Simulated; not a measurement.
**PdPtAu under changes of volume**

One of the cells (16.376 Å³/atom); the others are scaled copies at fixed shape and fractional positions:

```
CELL_PARAMETERS angstrom
2.84952 0.00000 0.00000
-1.42476 2.46775 0.00000
0.00000 0.00000 6.98638
ATOMIC_POSITIONS crystal
Au 0.33333 0.66667 0.00295
Pt 0.66667 0.33333 0.65909
Pd 0.00000 0.00000 0.33796
```

The cell comes from a database or a generator and needn't be the stable form of this composition.

```yaml
Program: an electronic-structure code
Functional: r2SCAN
Potentials_or_basis: built-in PAW
Cutoff: "500 eV (not typed: the program's choice for these potentials)"
k_mesh: 11 × 11 × 4
Occupations: fermi-dirac, width 0.05 eV
Spin: no spin polarisation
```

| volume (Å³/atom) | energy over the lowest point (meV/atom) | pressure (GPa) | largest force (eV/Å) |
| --- | --- | --- | --- |
| 15.393 | 8.20 | 6.4 | 0.253 |
| 15.721 | 0.00 | 1.8 | 0.202 |
| 16.048 | 0.77 | -2.3 | 0.158 |
| 16.376 | 9.38 | -5.9 | 0.121 |
| 16.703 | ? | ? | ? |
| 17.031 | 46.23 | -11.7 | 0.055 |
| 17.358 | 72.80 | -14.1 | 0.030 |

What does the run at 16.703 Å³/atom give?

Energy over the lowest point 24.83 meV/atom; pressure -9.0 GPa; largest force 0.087 eV/Å.

Worked out: A Birch-Murnaghan fit of order 3 (a polynomial in V^(-2/3)) to the other rows has its minimum at 15.85 Å³/atom with B0 = V·E''(V) = 201 GPa and B' = 5.5 at fixed shape and positions, which overstates the stiffness. It gives 24.79 meV/atom at 16.703 Å³/atom, against the run's 24.83, and -dE/dV = -9.1 GPa, against -9.0.

Energies are extrapolated to zero smearing.

Caveats: the PAW data sets come from PBE, with cores solved anew for the run's functional, which leaves a small shift of forces and pressure.

Run times: 7 timed runs behind this (r2SCAN single point; inputs of 3 atoms) took 5.9 to 8.8 s of wall time each (median 7.6 s), on 2 threads of Intel Xeon 6975P-C (Granite Rapids). Launch command: `dft run input.yaml --threads 2 --pin off --max-ram 5632MiB --backend cpu --events-out ev --progress --plain --runs-dir out`. The hosts were shared, so the times are rough. The program was a development build.
